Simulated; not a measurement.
# Ionisation of Te: one atom, several choices of functional

How much does the choice of functional matter for taking an electron from Te? Both Te ([Kr] 4d10 5s2 5p4) and Te⁺ ([Kr] 4d10 5s2 5p3) are run for each choice.

The numbers are computed with a radial shooting solver on a logarithmic mesh, Libxc functionals (scalar-relativistic Kohn-Sham, spin-unpolarised, spherical densities, finite nucleus), except any that are marked as measured or tabulated.

## Step 1: What is computed

| Quantity | Value |
| --- | --- |
| element | tellurium (Z = 52) |
| charge | 0 |
| electrons | 52 |
| configuration | [Kr] 4d10 5s2 5p4 |
| ion | Te⁺, [Kr] 4d10 5s2 5p3 |
| choices | PBE; PW91; PBEsol; TASK exchange with Perdew-Wang LDA correlation; SCAN; XLYP; exchange-only B88; OLYP; BLYP; exchange-only PBE; RPBE |

The outer shells:

Te
```
[Kr] core
4d [↑↓][↑↓][↑↓][↑↓][↑↓]
5s [↑↓]
5p [↑↓][↑ ][↑ ]
```

Te⁺
```
[Kr] core
4d [↑↓][↑↓][↑↓][↑↓][↑↓]
5s [↑↓]
5p [↑ ][↑ ][↑ ]
```

## Step 2: PBE: Te

Settings of this run:

```text
Z 52
configuration [Kr] 4d10 5s2 5p4
relativity scalar-relativistic
functional pbe,pbe
spin unpolarised
nucleus finite rms 4.7423 fm
c 137.035999084
```

## Step 3: PBE: Te⁺

Settings of this run:

```text
Z 52
configuration [Kr] 4d10 5s2 5p3
relativity scalar-relativistic
functional pbe,pbe
spin unpolarised
nucleus finite rms 4.7423 fm
c 137.035999084
```

## Step 4: PW91: Te

Settings of this run:

```text
Z 52
configuration [Kr] 4d10 5s2 5p4
relativity scalar-relativistic
functional pw91,pw91
spin unpolarised
nucleus finite rms 4.7423 fm
c 137.035999084
```

## Step 5: PW91: Te⁺

Changes since step 4:

```diff
@@ -1,3 +1,3 @@
 Z 52
-configuration [Kr] 4d10 5s2 5p4
+configuration [Kr] 4d10 5s2 5p3
 relativity scalar-relativistic
```

## Step 6: PBEsol: Te

Settings of this run:

```text
Z 52
configuration [Kr] 4d10 5s2 5p4
relativity scalar-relativistic
functional pbe_sol,pbe_sol
spin unpolarised
nucleus finite rms 4.7423 fm
c 137.035999084
```

## Step 7: PBEsol: Te⁺

Changes since step 6:

```diff
@@ -1,3 +1,3 @@
 Z 52
-configuration [Kr] 4d10 5s2 5p4
+configuration [Kr] 4d10 5s2 5p3
 relativity scalar-relativistic
```

## Step 8: TASK exchange with Perdew-Wang LDA correlation: Te

Settings of this run:

```text
Z 52
configuration [Kr] 4d10 5s2 5p4
relativity scalar-relativistic
functional task,pw
spin unpolarised
nucleus finite rms 4.7423 fm
c 137.035999084
```

## Step 9: TASK exchange with Perdew-Wang LDA correlation: Te⁺

Settings of this run:

```text
Z 52
configuration [Kr] 4d10 5s2 5p3
relativity scalar-relativistic
functional task,pw
spin unpolarised
nucleus finite rms 4.7423 fm
c 137.035999084
```

## Step 10: SCAN: Te

Settings of this run:

```text
Z 52
configuration [Kr] 4d10 5s2 5p4
relativity scalar-relativistic
functional scan,scan
spin unpolarised
nucleus finite rms 4.7423 fm
c 137.035999084
```

## Step 11: SCAN: Te⁺

Changes since step 10:

```diff
@@ -1,3 +1,3 @@
 Z 52
-configuration [Kr] 4d10 5s2 5p4
+configuration [Kr] 4d10 5s2 5p3
 relativity scalar-relativistic
```

## Step 12: XLYP: Te

Settings of this run:

```text
Z 52
configuration [Kr] 4d10 5s2 5p4
relativity scalar-relativistic
functional xlyp
spin unpolarised
nucleus finite rms 4.7423 fm
c 137.035999084
```

## Step 13: XLYP: Te⁺

Settings of this run:

```text
Z 52
configuration [Kr] 4d10 5s2 5p3
relativity scalar-relativistic
functional xlyp
spin unpolarised
nucleus finite rms 4.7423 fm
c 137.035999084
```

## Step 14: exchange-only B88: Te

Settings of this run:

```text
Z 52
configuration [Kr] 4d10 5s2 5p4
relativity scalar-relativistic
functional b88,
spin unpolarised
nucleus finite rms 4.7423 fm
c 137.035999084
```

## Step 15: exchange-only B88: Te⁺

Settings of this run:

```text
Z 52
configuration [Kr] 4d10 5s2 5p3
relativity scalar-relativistic
functional b88,
spin unpolarised
nucleus finite rms 4.7423 fm
c 137.035999084
```

## Step 16: OLYP: Te

Settings of this run:

```text
Z 52
configuration [Kr] 4d10 5s2 5p4
relativity scalar-relativistic
functional optx,lyp
spin unpolarised
nucleus finite rms 4.7423 fm
c 137.035999084
```

## Step 17: OLYP: Te⁺

Changes since step 16:

```diff
@@ -1,3 +1,3 @@
 Z 52
-configuration [Kr] 4d10 5s2 5p4
+configuration [Kr] 4d10 5s2 5p3
 relativity scalar-relativistic
```

## Step 18: BLYP: Te

Settings of this run:

```text
Z 52
configuration [Kr] 4d10 5s2 5p4
relativity scalar-relativistic
functional b88,lyp
spin unpolarised
nucleus finite rms 4.7423 fm
c 137.035999084
```

## Step 19: BLYP: Te⁺

Settings of this run:

```text
Z 52
configuration [Kr] 4d10 5s2 5p3
relativity scalar-relativistic
functional b88,lyp
spin unpolarised
nucleus finite rms 4.7423 fm
c 137.035999084
```

## Step 20: exchange-only PBE: Te

Settings of this run:

```text
Z 52
configuration [Kr] 4d10 5s2 5p4
relativity scalar-relativistic
functional pbe,
spin unpolarised
nucleus finite rms 4.7423 fm
c 137.035999084
```

## Step 21: exchange-only PBE: Te⁺

Settings of this run:

```text
Z 52
configuration [Kr] 4d10 5s2 5p3
relativity scalar-relativistic
functional pbe,
spin unpolarised
nucleus finite rms 4.7423 fm
c 137.035999084
```

## Step 22: RPBE: Te

Settings of this run:

```text
Z 52
configuration [Kr] 4d10 5s2 5p4
relativity scalar-relativistic
functional rpbe,pbe
spin unpolarised
nucleus finite rms 4.7423 fm
c 137.035999084
```

## Step 23: RPBE: Te⁺

Changes since step 22:

```diff
@@ -1,3 +1,3 @@
 Z 52
-configuration [Kr] 4d10 5s2 5p4
+configuration [Kr] 4d10 5s2 5p3
 relativity scalar-relativistic
```

Before running it: what results should come out? Wanted: for each run, functional; E(Te); Δ-SCF; −ε(HOMO); <r> HOMO; error.

The runs gave:

| functional | E(Te) (hartree) | Δ-SCF (eV) | −ε(HOMO) (eV) | <r> HOMO (bohr) | error (eV) |
| --- | --- | --- | --- | --- | --- |
| PBE | -6794.27307 | 9.729 | 5.953 | 2.672 | +0.72 |
| PW91 | -6795.23509 | 9.785 | 6.002 | 2.669 | +0.78 |
| PBEsol | -6791.37711 | 9.753 | 5.968 | 2.663 | +0.74 |
| TASK exchange with Perdew-Wang LDA correlation | -6793.83161 | 10.150 | 6.382 | 2.614 | +1.14 |
| SCAN | -6795.62493 | 9.947 | 6.150 | 2.651 | +0.94 |
| XLYP | -6795.50618 | 9.599 | 5.819 | 2.687 | +0.59 |
| exchange-only B88 | -6792.29041 | 8.851 | 5.120 | 2.712 | -0.16 |
| OLYP | -6796.89896 | 9.558 | 5.777 | 2.668 | +0.55 |
| BLYP | -6794.92824 | 9.578 | 5.795 | 2.683 | +0.57 |
| exchange-only PBE | -6791.50339 | 8.849 | 5.132 | 2.726 | -0.16 |
| RPBE | -6794.61175 | 9.684 | 5.915 | 2.675 | +0.67 |

**Reading.** The NIST Atomic Spectra Database lists 9.010 eV (measured). The smallest miss is that of exchange-only B88 (-0.16 eV), the largest that of TASK exchange with Perdew-Wang LDA correlation (+1.14 eV). The ionisation energies span 1.30 eV, the total energies of Te 150 eV: most of the change in the total cancels in the difference. Spin polarisation and multiplet splitting are left out, so open shells lie too high by an amount that depends on their filling. Spin-orbit splitting is averaged out at the scalar-relativistic level.

**Sources of the measured values.**

NIST Atomic Spectra Database reports: ionisation energy of Te 9.00981 eV.

Timing: 22 timed runs behind this took 0.14 to 0.18 s of wall time each (median 0.16 s), on one thread (processor not recorded).
